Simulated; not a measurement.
**HfGeS: substituted relatives**

Aim: put other elements on the sites of HfGeS (Ge → C), relax each crystal within the symmetry of the start, and see how size, gap and stability follow.

Computed with an electronic-structure code (DFT PBEsol, scalar-relativistic, plane waves, PAW, unless a step's input says otherwise).

1 further run of the same task is left out (set aside as unsound or not needed). Runs told in other sessions of the task aren't counted.

## 1. The starting structure

Symmetry: P4/nmm, No. 129, tetragonal system. The conventional cell has a = 3.585 Å, b = 3.585 Å, c = 7.899 Å, α = 90.00°, β = 90.00°, γ = 90.00°. Around Hf (site symmetry 4mm) lie 5 S at 2.67 to 2.71 Å and 4 Ge at 2.82 Å. Ge (site symmetry -4m2) is surrounded by 4 Ge at 2.53 Å and 4 Hf at 2.82 Å. Around S (site symmetry 4mm) lie 5 Hf at 2.67 to 2.71 Å.

Coordinates:

```
Hf Ge S
1.0
     3.58481    0.00000    0.00000
     0.00000    3.58481    0.00000
     0.00000    0.00000    7.89885
Hf Ge S
2 2 2
Direct
  0.00000 0.50000 0.27544
  0.50000 0.00000 0.72456
  0.00000 0.00000 0.00000
  0.50000 0.50000 0.00000
  0.00000 0.50000 0.61884
  0.50000 0.00000 0.38116
```

This cell was relaxed beforehand with the same method: volume 16.92 Å³/atom, gap on the mesh none (metal).

## 2. The substitution Ge → C

The start of HfCS: fractional positions of relaxed HfGeS, cell scaled by 0.925, a guess from tabulated radii.

## 3. Quick check of gap, pressure and forces (HfCS)

input.yaml reads:

```yaml
crystal:
  lattice:
    - [3.3165981863, 0.0, 0.0]
    - [0.0, 3.3165981863, 0.0]
    - [0.0, 0.0, 7.3078723684]
  atoms:
    - { symbol: Hf, position: [0.0, 0.5, 0.2754421362] }
    - { symbol: Hf, position: [0.5, 0.0, 0.7245578638] }
    - { symbol: C, position: [0.0, 0.0, 0.0] }
    - { symbol: C, position: [0.5, 0.5, 0.0] }
    - { symbol: S, position: [0.0, 0.5, 0.6188444676] }
    - { symbol: S, position: [0.5, 0.0, 0.3811555324] }
basis:
  ecutwfc: 420
kpoints:
  mp_grid: { grid: [6, 6, 4] }
hamiltonian:
  xc: pbesol
scf:
  occupations: { method: gaussian, width: 0.1 }
output:
  forces: true
  stress: true
  eigenvalues: true
```

Command:

```sh
dft run input.yaml --threads 1 --pin off --max-ram 2560MiB --backend cpu --events-out ev --progress --plain --runs-dir out
```

Standard output, shortened:

```text
Warning: RAYON_NUM_THREADS=1 ignored (pool sized by the plan → 1); use --threads N
[...]
Pseudopotentials: kind: paw
Pseudopotential: Hf, paw, valence charge 26, recommended cutoff 420 eV (normal), Hf.paw
Pseudopotential: C, paw, valence charge 4, recommended cutoff 420 eV (normal), C.paw
Pseudopotential: S, paw, valence charge 6, recommended cutoff 420 eV (normal), S.paw
Functional definition: PBEsol
[...]
Crystal: 6 atoms, lattice volume = 80.385 Å³
Basis set: ecut = 420 eV, 1609 PW (Γ), exchange–correlation on 48×48×100 points (8 copies of the dense FFT grid, shifted against one another)
Bands: 44, of which v1, the nominal top of the filled ones, is band 36 counted from 1 (35 counted from 0)
Symmetry: 16 space group operations
[...]
SCF converged after 9 iterations
Free energy (F): -33459.866832 eV
[...]
E sigma→0 (E₀):  -33459.861742 eV
Entropy (-TS):   -0.010180 eV (-1.697 meV/atom)
Fermi energy:    16.834742 eV
[...]
--- Forces (eV/Å), atoms counted from 1 ---
  atom   1  Hf     0.00000000     0.00000000    -6.32351451
  atom   2  Hf    -0.00000000     0.00000000     6.32351451
  atom   3  C     -0.00000000     0.00000000     0.00000000
  atom   4  C      0.00000000     0.00000000    -0.00000000
  atom   5  S      0.00000000     0.00000000     0.10763547
  atom   6  S     -0.00000000     0.00000000    -0.10763547
[...]
--- Stress (GPa, compression-positive) ---
        6.997648      -0.000000      -0.000000
       -0.000000       6.997648      -0.000000
       -0.000000      -0.000000      -8.682635
  P = ⅓ Tr σ = 1.7709 GPa (17.709 kbar)
--- Band table (eV; the first three rows and the last of 30) ---
[...]
```

It took 5.5 s on 1 thread of Arm Neoverse V2, shared host; peak memory 0.39 GiB.

Read-out: pressure 1.8 GPa, largest force 6.32 eV/Å, gap on this mesh none (metal). Stress or forces are large, so a loose relaxation on a coarse mesh comes first.

## 4. Coarse relaxation (HfCS)

input.yaml: that of step 3 with these lines changed.

```diff
@@ -24 +24,6 @@
   eigenvalues: true
+relax:
+  adjacent_minimum: "off"
+  f_tol: 0.05
+  max_steps: 60
+  cell: { stress_tol: 0.5 }
```

Command:

```sh
dft run input.yaml --threads 1 --pin off --max-ram 2560MiB --backend cpu --events-out ev --progress --plain --runs-dir out
```

Standard output:

```text
Warning: RAYON_NUM_THREADS=1 ignored (pool sized by the plan → 1); use --threads N
Engine: dft, aarch64-unknown-linux-gnu
[... 5 set-up lines as earlier in the session ...]
  exchange = pbesol_x
  correlation = pbesol_c
Crystal: 6 atoms, lattice volume = 80.385 Å³
Basis set: ecut = 420 eV, 1609 PW (Γ), exchange–correlation on 48×48×100 points (8 copies of the dense FFT grid, shifted against one another)
Bands: 44, of which v1, the nominal top of the filled ones, is band 36 counted from 1 (35 counted from 0)
[... 1 set-up line as earlier in the session ...]
Space group: P4/nmm (ITA 129), of the structure as read, at distance tolerance 4.3e-5 Å
k-points: 30 of 144
Non-local potential: Hf, projectors of the file, l = 0: 3, l = 1: 2, l = 2: 2, l = 3: 3
Non-local potential: C, projectors of the file, l = 0: 2, l = 1: 2, l = 2: 1
Non-local potential: S, projectors of the file, l = 0: 2, l = 1: 2, l = 2: 2
PAW form: soft (Blöchl's): semilocal exchange-correlation on the pseudo side does not see the compensation charge
PAW frozen core: Hf, regenerated for the run's functional, and the local potential with it (the file was generated under x = pbe(κ = 0.804, μ = 0.2195149727645171), c = pbe(β = 0.06672455060314922))
PAW frozen core: C, regenerated for the run's functional, and the local potential with it (the file was generated under x = pbe(κ = 0.804, μ = 0.2195149727645171), c = pbe(β = 0.06672455060314922))
PAW frozen core: S, regenerated for the run's functional, and the local potential with it (the file was generated under x = pbe(κ = 0.804, μ = 0.2195149727645171), c = pbe(β = 0.06672455060314922))
PAW one-centre angular grid: Hf, 590 points (default); XC on 64 Gauss nodes
PAW one-centre angular grid: C, 110 points (default); XC on 64 Gauss nodes
PAW one-centre angular grid: S, 110 points (default); XC on 64 Gauss nodes
Initial density: superposition of atomic densities (neutral atoms: chi_scale 0, normalization atom), corrected by the library's trained network
Initial wavefunctions: pseudopotential atomic-orbital guess
Functional: x = pbesol(κ = 0.804, μ = 0.12345679012345678), c = pbesol(β = 0.046)
SCF iter   1: F=—  HF=-33459.907310 eV  |F-HF|=—  |Δ(HF+E_count)|=         —  Δρ=1.32e-2  dr2=2.24e-1  ethr=1.77e-3  ⟨swp⟩=5.3  Hψ=4615  notcnv=0
preconditioner: auto → Kerker (q_TF=auto, 2.679 Å⁻¹)  [metal: Δε(μ)=0.087 eV  Ē_g=16.064 eV  σ=0.100 eV  W_gap=0.45  n_scr=26 (ndim 8)  ℏωp=34.2 eV  f_vac=0.000  D(μ)=1.88/eV (n_scr^D=8)]
SCF iter   2: F=—  HF=-33459.878534 eV  |F-HF|=—  |Δ(HF+E_count)|=   2.88e-2  Δρ=7.30e-3  dr2=7.98e-2  ethr=3.11e-4  ⟨swp⟩=1.0  Hψ=1561  notcnv=0
SCF iter   3: F=—  HF=-33459.867167 eV  |F-HF|=—  |Δ(HF+E_count)|=   1.14e-2  Δρ=1.17e-3  dr2=7.75e-4  ethr=1.11e-4  ⟨swp⟩=2.0  Hψ=1646  notcnv=0
SCF iter   4: F=—  HF=-33459.866833 eV  |F-HF|=—  |Δ(HF+E_count)|=   3.34e-4  Δρ=5.12e-4  dr2=1.77e-4  ethr=1.08e-6  ⟨swp⟩=2.0  Hψ=2332  notcnv=0
SCF iter   5: F=—  HF=-33459.866748 eV  |F-HF|=—  |Δ(HF+E_count)|=   8.50e-5  Δρ=2.13e-4  dr2=9.28e-5  ethr=2.46e-7  ⟨swp⟩=2.0  Hψ=2317  notcnv=0
SCF iter   6: F=—  HF=-33459.866834 eV  |F-HF|=—  |Δ(HF+E_count)|=   8.58e-5  Δρ=6.13e-5  dr2=1.74e-5  ethr=1.29e-7  ⟨swp⟩=2.5  Hψ=2096  notcnv=0  defer=51
SCF iter   7: F=—  HF=-33459.866832 eV  |F-HF|=—  |Δ(HF+E_count)|=   1.90e-6  Δρ=1.60e-5  dr2=1.66e-6  ethr=2.42e-8  ⟨swp⟩=1.9  Hψ=1354  notcnv=0  defer=51
SCF iter   8: F=—  HF=-33459.866832 eV  |F-HF|=—  |Δ(HF+E_count)|=   2.73e-7  Δρ=4.61e-6  dr2=1.03e-7  ethr=2.30e-9  ⟨swp⟩=2.5  Hψ=1810  notcnv=0  defer=51
SCF iter   9: F=-33459.866832 eV  HF=-33459.866832 eV  |F-HF|=4.14e-9  |Δ(HF+E_count)|=   1.18e-8  Δρ=1.45e-6  dr2=5.73e-9  ethr=1.39e-10  ⟨swp⟩=8.5  Hψ=5075  notcnv=0
SCF 1 converged in 9 iterations: F = -33459.866832 eV  dr2 = 5.73e-9
relax step   1: F+E_penalty+E_count = -33459.86683158 eV  Δ(F+E_penalty+E_count) = +0.000e0 eV  max|allowed force component| = 6.324e0 eV/Å  Δτ_max = 0.0000 Å  P = +1.771 GPa  Ω = 80.385 Å³  (9 SCF iters, dr2 threshold 1.00e-7 eV, accepted)
Crystal: 6 atoms, lattice volume = 79.275 Å³
Basis set: ecut = 420 eV, 1567 PW (Γ), exchange–correlation on 48×48×100 points (8 copies of the dense FFT grid, shifted against one another)
Initial density: handed on by an earlier stage of this run
Initial wavefunctions: those handed on with the density
SCF iter   1: F=—  HF=-33462.387223 eV  |F-HF|=—  |Δ(HF+E_count)|=         —  Δρ=3.59e-2  dr2=3.44e0  ethr=3.10e-3  ⟨swp⟩=9.5  Hψ=5633  notcnv=0
preconditioner: auto → Resta (q_TF=auto, 2.685 Å⁻¹)  ε∞=5.6  [insulator: Δε(μ)=0.101 eV  Ē_g=15.990 eV  σ=0.100 eV  W_gap=0.52  n_scr=30 (ndim 8)  ℏωp=34.4 eV  f_vac=0.000  D(μ)=0.58/eV (n_scr^D=2)  ε∞_Penn≈5.6]
SCF iter   2: F=—  HF=-33461.942157 eV  |F-HF|=—  |Δ(HF+E_count)|=   4.45e-1  Δρ=1.47e-2  dr2=5.80e-1  ethr=3.10e-3  ⟨swp⟩=2.4  Hψ=1780  notcnv=0  defer=75
SCF iter   3: F=—  HF=-33461.843608 eV  |F-HF|=—  |Δ(HF+E_count)|=   9.85e-2  Δρ=2.77e-3  dr2=7.14e-3  ethr=8.05e-4  ⟨swp⟩=2.9  Hψ=1751  notcnv=0  defer=75
SCF iter   4: F=—  HF=-33461.841110 eV  |F-HF|=—  |Δ(HF+E_count)|=   2.50e-3  Δρ=4.97e-4  dr2=1.64e-4  ethr=9.92e-6  ⟨swp⟩=2.1  Hψ=2368  notcnv=0  defer=67
SCF iter   5: F=—  HF=-33461.840873 eV  |F-HF|=—  |Δ(HF+E_count)|=   2.37e-4  Δρ=3.38e-4  dr2=5.40e-5  ethr=2.28e-7  ⟨swp⟩=2.9  Hψ=2495  notcnv=0  defer=67
SCF iter   6: F=—  HF=-33461.840910 eV  |F-HF|=—  |Δ(HF+E_count)|=   3.77e-5  Δρ=1.11e-4  dr2=5.87e-6  ethr=7.50e-8  ⟨swp⟩=2.0  Hψ=2240  notcnv=0  defer=67
SCF iter   7: F=-33461.840910 eV  HF=-33461.840910 eV  |F-HF|=6.51e-8  |Δ(HF+E_count)|=   4.44e-7  Δρ=2.70e-5  dr2=3.97e-7  ethr=8.33e-10  ⟨swp⟩=9.9  Hψ=6139  notcnv=0
SCF 2 converged in 7 iterations: F = -33461.840910 eV  dr2 = 3.97e-7
relax step   2: F+E_penalty+E_count = -33461.84090981 eV  Δ(F+E_penalty+E_count) = -1.974e0 eV  max|allowed force component| = 3.094e0 eV/Å  Δτ_max = 0.1949 Å  P = -0.805 GPa  Ω = 79.275 Å³  energy of the carried Pulay correction = +1.125e-3 eV  (7 SCF iters, dr2 threshold 6.00e-7 eV, accepted)
Crystal: 6 atoms, lattice volume = 76.493 Å³
Basis set: ecut = 420 eV, 1487 PW (Γ), exchange–correlation on 48×48×100 points (8 copies of the dense FFT grid, shifted against one another)
SCF iter   1: F=—  HF=-33462.804361 eV  |F-HF|=—  |Δ(HF+E_count)|=         —  Δρ=4.68e-2  dr2=7.03e0  ethr=3.10e-3  ⟨swp⟩=8.3  Hψ=5413  notcnv=0  defer=2
preconditioner: auto → Kerker (q_TF=auto, 2.701 Å⁻¹)  [metal: Δε(μ)=0.036 eV  Ē_g=16.066 eV  σ=0.100 eV  W_gap=0.20  n_scr=26 (ndim 8)  ℏωp=35.0 eV  f_vac=0.000  D(μ)=3.30/eV (n_scr^D=30)]
SCF iter   2: F=—  HF=-33462.368937 eV  |F-HF|=—  |Δ(HF+E_count)|=   4.35e-1  Δρ=2.51e-2  dr2=2.61e0  ethr=3.10e-3  ⟨swp⟩=2.1  Hψ=1682  notcnv=0  defer=91
preconditioner: auto → Resta (q_TF=auto, 2.701 Å⁻¹)  ε∞=5.7  [insulator: Δε(μ)=0.153 eV  Ē_g=16.078 eV  σ=0.100 eV  W_gap=0.69  n_scr=26 (ndim 8)  ℏωp=35.0 eV  f_vac=0.000  D(μ)=0.94/eV (n_scr^D=2)  ε∞_Penn≈5.7]
SCF iter   3: F=—  HF=-33462.080453 eV  |F-HF|=—  |Δ(HF+E_count)|=   2.88e-1  Δρ=4.52e-3  dr2=9.88e-2  ethr=3.10e-3  ⟨swp⟩=2.2  Hψ=1577  notcnv=0  defer=91
SCF iter   4: F=—  HF=-33462.067732 eV  |F-HF|=—  |Δ(HF+E_count)|=   1.27e-2  Δρ=2.16e-3  dr2=2.84e-3  ethr=1.37e-4  ⟨swp⟩=2.0  Hψ=2468  notcnv=0  defer=95
SCF iter   5: F=—  HF=-33462.063660 eV  |F-HF|=—  |Δ(HF+E_count)|=   4.07e-3  Δρ=9.98e-4  dr2=7.30e-4  ethr=3.94e-6  ⟨swp⟩=2.4  Hψ=2355  notcnv=0  defer=95
SCF iter   6: F=—  HF=-33462.063165 eV  |F-HF|=—  |Δ(HF+E_count)|=   4.95e-4  Δρ=3.38e-4  dr2=1.15e-4  ethr=1.01e-6  ⟨swp⟩=2.1  Hψ=2068  notcnv=0  defer=95
SCF iter   7: F=—  HF=-33462.063150 eV  |F-HF|=—  |Δ(HF+E_count)|=   1.51e-5  Δρ=5.55e-5  dr2=1.99e-6  ethr=1.60e-7  ⟨swp⟩=2.0  Hψ=1992  notcnv=0  defer=95
SCF iter   8: F=-33462.063151 eV  HF=-33462.063151 eV  |F-HF|=3.80e-9  |Δ(HF+E_count)|=   4.38e-7  Δρ=8.66e-6  dr2=4.94e-8  ethr=8.33e-10  ⟨swp⟩=9.9  Hψ=6167  notcnv=0
SCF 3 converged in 8 iterations: F = -33462.063151 eV  dr2 = 4.94e-8
relax step   3: F+E_penalty+E_count = -33462.06315081 eV  Δ(F+E_penalty+E_count) = -2.222e-1 eV  max|allowed force component| = 1.609e0 eV/Å  Δτ_max = 0.1954 Å  P = +7.617 GPa  Ω = 76.493 Å³  energy of the carried Pulay correction = +4.015e-3 eV  (8 SCF iters, dr2 threshold 6.00e-7 eV, accepted)
[... 12 lines left out ...]
relax step   4: F+E_penalty+E_count = -33462.27410420 eV  Δ(F+E_penalty+E_count) = -2.110e-1 eV  max|allowed force component| = 4.304e-2 eV/Å  Δτ_max = 0.0827 Å  P = -1.142 GPa  Ω = 80.060 Å³  energy of the carried Pulay correction = +3.285e-4 eV  (7 SCF iters, dr2 threshold 6.00e-7 eV, accepted)
[... 11 lines left out ...]
relax step   5: F+E_penalty+E_count = -33462.27836032 eV  Δ(F+E_penalty+E_count) = -4.256e-3 eV  max|allowed force component| = 5.368e-3 eV/Å  Δτ_max = 0.0021 Å  P = -0.756 GPa  Ω = 79.893 Å³  energy of the carried Pulay correction = +4.975e-4 eV  (6 SCF iters, dr2 threshold 6.00e-7 eV, accepted)
[... 11 lines left out ...]
relax step   6: F+E_penalty+E_count = -33462.28077651 eV  Δ(F+E_penalty+E_count) = -2.416e-3 eV  max|allowed force component| = 9.594e-3 eV/Å  Δτ_max = 0.0025 Å  P = +0.162 GPa  Ω = 79.534 Å³  energy of the carried Pulay correction = +8.616e-4 eV  (7 SCF iters, dr2 threshold 6.00e-7 eV, accepted)
Initial wavefunctions: pseudopotential atomic-orbital guess (no wavefunctions were taken with the density)
iter 1 solved again at ethr=9.40e-8 eV; its pass at ethr=3.10e-3 eV (dr2=6.77e-5 eV) is discarded
SCF iter   1: F=—  HF=-33462.279885 eV  |F-HF|=—  |Δ(HF+E_count)|=         —  Δρ=3.44e-5  dr2=1.54e-7  ethr=9.40e-8  ⟨swp⟩=3.2  Hψ=8055  notcnv=0
preconditioner: auto → Resta (q_TF=auto, 2.683 Å⁻¹)  ε∞=5.6  [insulator: Δε(μ)=0.114 eV  Ē_g=16.037 eV  σ=0.100 eV  W_gap=0.53  n_scr=30 (ndim 8)  ℏωp=34.3 eV  f_vac=0.000  D(μ)=0.25/eV (n_scr^D=0)  ε∞_Penn≈5.6]
SCF iter   2: F=—  HF=-33462.279948 eV  |F-HF|=—  |Δ(HF+E_count)|=   6.31e-5  Δρ=1.86e-5  dr2=5.82e-8  ethr=2.15e-10  ⟨swp⟩=2.1  Hψ=2406  notcnv=0
SCF iter   3: F=—  HF=-33462.279948 eV  |F-HF|=—  |Δ(HF+E_count)|=   3.71e-8  Δρ=9.46e-6  dr2=1.45e-8  ethr=8.08e-11  ⟨swp⟩=2.3  Hψ=2281  notcnv=0
iter 4 did not close the SCF: its close was put off for the readings that it lacked (scf_convergence_deferred on its scf_iter line)
SCF iter   4: F=-33462.279948 eV  HF=-33462.279948 eV  |F-HF|=1.16e-10  |Δ(HF+E_count)|=   1.38e-8  Δρ=6.31e-7  dr2=4.18e-10  ethr=2.01e-11  ⟨swp⟩=2.0  Hψ=2101  notcnv=0
iter 5 did not close the SCF: its close was put off for the readings that it lacked (scf_convergence_deferred on its scf_iter line)
SCF iter   5: F=-33462.279948 eV  HF=-33462.279948 eV  |F-HF|=7.28e-12  |Δ(HF+E_count)|=  5.09e-11  Δρ=2.13e-7  dr2=4.02e-11  ethr=1.00e-12  ⟨swp⟩=2.1  Hψ=2362  notcnv=0
SCF iter   6: F=-33462.279948 eV  HF=-33462.279948 eV  |F-HF|=1.46e-11  |Δ(HF+E_count)|=  7.28e-12  Δρ=3.72e-8  dr2=1.34e-12  ethr=1.00e-12  ⟨swp⟩=2.1  Hψ=3407  notcnv=0
SCF 7 converged in 6 iterations: F = -33462.279948 eV  dr2 = 1.34e-12
relax step   7: F+E_penalty+E_count = -33462.27994788 eV  Δ(F+E_penalty+E_count) = +8.286e-4 eV  max|allowed force component| = 9.557e-3 eV/Å  Δτ_max = 0.0000 Å  P = +0.144 GPa  Ω = 79.534 Å³  stress off target by 1.84e-1 GPa  SCF on the basis re-selected at this cell (its energy is not comparable with the rows above)  (6 SCF iters)
basis re-selected at this cell: Δ(F+E_penalty+E_count) = +8.286e-4 eV, ΔP = -0.018 GPa vs the last step (what re-selecting the basis moved, of the pressure what is left beyond the Pulay correction that the steps carried, after the strain that the cell walked since its last selection, with what the two solves' SCF thresholds leave and, on support functions, any second-order correction that the steps lacked; it is no measure of the basis error at this ecutwfc). This SCF's stress stands 1.84e-1 GPa from its target on what of the cell is left free (relax.cell.stress_tol is 5.00e-1 GPa) and its largest allowed force component is 9.56e-3 eV/Å (relax.f_tol is 5.00e-2 eV/Å): within both
SCF converged after 6 iterations
Free energy (F): -33462.279948 eV
Harris-Foulkes:  -33462.279948 eV  (|F-HF|=1.46e-11)
Internal energy: -33462.278699 eV  (E = F + TS)
E sigma→0 (E₀):  -33462.279323 eV
Entropy (-TS):   -0.001249 eV (-0.208 meV/atom)
Fermi energy:    16.613401 eV
--- Per-component energies (eV) ---
  E_band       = 101.577806
  E_kinetic    = 1233.221231
  E_local      = -11863.102597  (includes V_loc(G=0)·N_el)
  E_nonlocal   = -2364.706172
  E_hartree    = 5552.715101
  E_xc         = -885.313150
  E_vxc        = -828.574748  (∫ρ·V_xc dr)
  E_paw        = -14971.337684  (= ΣΔE_a)
  E_vpaw       = 2819.309874  (= ΣTr[D̂ρ^β])
  E_aug_tail   = 0.000010  (compensation charges beyond the density's cutoff)
  E_ewald      = -10166.423721
  E_core_change = 2.668283  (= ΣΔE_core)
  E_smearing   = -0.001249  (= −TS)
  E_closure    = -0.000000  (closes the sum)
  Σ components = -33462.279948   (vs F -33462.279948, Δ=0.00e0)
--- Forces (eV/Å), atoms counted from 1 ---
  atom   1  Hf    -0.00000000     0.00000000    -0.00224712
  atom   2  Hf     0.00000000     0.00000000     0.00224712
  atom   3  C      0.00000000     0.00000000    -0.00000000
  atom   4  C     -0.00000000    -0.00000000     0.00000000
  atom   5  S      0.00000000    -0.00000000     0.00955740
  atom   6  S     -0.00000000     0.00000000    -0.00955740
  max |Σ_I F_I| component: 1.39e-17 eV/Å
--- Stress (GPa, compression-positive) ---
        0.124755      -0.000000      -0.000000
       -0.000000       0.124755      -0.000000
       -0.000000      -0.000000       0.183628
  P = ⅓ Tr σ = 0.1444 GPa (1.444 kbar)
--- Band table (eV; the first three rows and the last of 30) ---
  k-point 0: bands = ["-44.9821", "-44.9804", "-13.8441", "-13.7344", "-13.6029", "-13.6029", "-13.5879", "-13.5879", "1.1801", "3.5111", "4.4218", "5.0267", "5.0544", "5.0571", "5.0571", "5.0600", "5.0600", "5.0744", "5.0744", "5.0842", "5.0878", "5.0905", "5.0905", "5.0930", "5.0958", "10.3237", "11.0027", "11.9930", "12.7446", "12.7446", "13.6992", "13.8727", "13.8727", "15.3771", "15.3771", "16.5903", "17.0012", "17.8186", "19.6585", "19.6585", "19.8754", "20.2036", "21.1870", "21.3592"]
  k-point 1: bands = ["-44.9820", "-44.9805", "-13.8333", "-13.7455", "-13.6019", "-13.6019", "-13.5889", "-13.5889", "1.2802", "3.1318", "4.6665", "5.0274", "5.0536", "5.0573", "5.0573", "5.0597", "5.0597", "5.0613", "5.0758", "5.0758", "5.0846", "5.0874", "5.0890", "5.0890", "5.2324", "10.2936", "10.3320", "12.8644", "12.8644", "13.0796", "13.6264", "13.6303", "13.6303", "15.5242", "15.5242", "16.1454", "17.2819", "17.7411", "19.6792", "19.6792", "19.9205", "20.1523", "20.5908", "21.2751"]
  k-point 2: bands = ["-44.9819", "-44.9806", "-13.8186", "-13.7606", "-13.6008", "-13.6008", "-13.5900", "-13.5900", "1.4051", "2.8235", "4.7789", "5.0282", "5.0528", "5.0552", "5.0576", "5.0576", "5.0595", "5.0595", "5.0777", "5.0777", "5.0850", "5.0870", "5.0871", "5.0871", "5.3869", "9.8829", "10.3404", "13.1680", "13.1680", "13.2257", "13.2257", "13.5583", "14.6029", "14.8084", "15.6501", "15.6501", "17.6280", "17.9204", "19.6983", "19.6983", "20.0157", "20.0323", "20.0342", "20.9661"]
  k-point 29: bands = ["-44.9568", "-44.9568", "-13.8954", "-13.8954", "-13.8762", "-13.8762", "-13.6908", "-13.6908", "3.6872", "3.6872", "5.0320", "5.0320", "5.0624", "5.0624", "5.0648", "5.0648", "5.0750", "5.0750", "5.0790", "5.0790", "5.0941", "5.0941", "5.1646", "5.1646", "7.4120", "7.4120", "10.0730", "10.0730", "10.5081", "10.5081", "13.0144", "13.0144", "13.7735", "13.7735", "14.5824", "14.5824", "19.7682", "19.7682", "20.9248", "20.9248", "22.4478", "22.4478", "22.9952", "22.9952"]
--- Relaxed structure (6 steps of the walk, 6 accepted, 1 SCFs on fresh bases) ---
  F+E_penalty+E_count = -33462.27994788 eV   max|allowed force component| = 9.557e-3 eV/Å   (the final SCF, on the basis selected at the relaxed cell)
  cell:  # Å, volume = 79.5338 Å³
    - [3.314727970139185, -1.0175298454572787e-34, -8.398368538482304e-33]
    - [-1.0175298454572787e-34, 3.314727970139185, 2.3703820263493425e-33]
    - [-2.0787992245836559e-32, 5.222956879270112e-33, 7.238623392130263]
  atoms:
    - { symbol: Hf, position: [2.172322192504499e-33, 0.5000000000000001, 0.2282803306002605] }
    - { symbol: Hf, position: [0.5000000000000001, -6.472322833826145e-35, 0.7717196693997392] }
    - { symbol: C, position: [2.41184798523139e-33, 1.7753521044186832e-34, -1.5812508872337373e-34] }
    - { symbol: C, position: [0.5000000000000001, 0.5000000000000001, 1.5812508872337386e-34] }
    - { symbol: S, position: [-4.869526855598006e-33, 0.5000000000000001, 0.6224182042365517] }
    - { symbol: S, position: [0.5000000000000001, -8.649926777917245e-35, 0.37758179576344814] }
```

Wall time 42 s (1 thread of Arm Neoverse V2, shared host); peak memory 0.4 GiB.

Step by step:

```csv
step,energy from step 1 (eV/cell),largest force component (eV/Å),pressure (GPa),volume (Å³)
1,0.0000,6.3235,1.77,80.39
2,-1.9741,3.0939,-0.80,79.28
3,-2.1963,1.6087,7.62,76.49
4,-2.4073,0.0430,-1.14,80.06
5,-2.4115,0.0054,-0.76,79.89
6,-2.4139,0.0096,0.16,79.53
7,-2.4131,0.0096,0.14,79.53
```

Step 1 is the start. Step 7 repeats the geometry before it on a plane-wave basis chosen anew for that cell, so its energy need not be comparable with the rows above.

|  | before | after | change |
| --- | --- | --- | --- |
| a (Å) | 3.317 | 3.315 | -0.1 % |
| b (Å) | 3.317 | 3.315 | -0.1 % |
| c (Å) | 7.308 | 7.239 | -0.9 % |
| volume (Å³/atom) | 13.40 | 13.26 | -1.1 % |
| shortest distance (Å) | 2.345 | 2.340 | -0.2 % |
| space group (0.01 Å) | P4/nmm | P4/nmm | same |

Forces and stress were held to the start's 16 operations: a distortion of lower symmetry was not tested.

(Continued in part 2 of 2.)
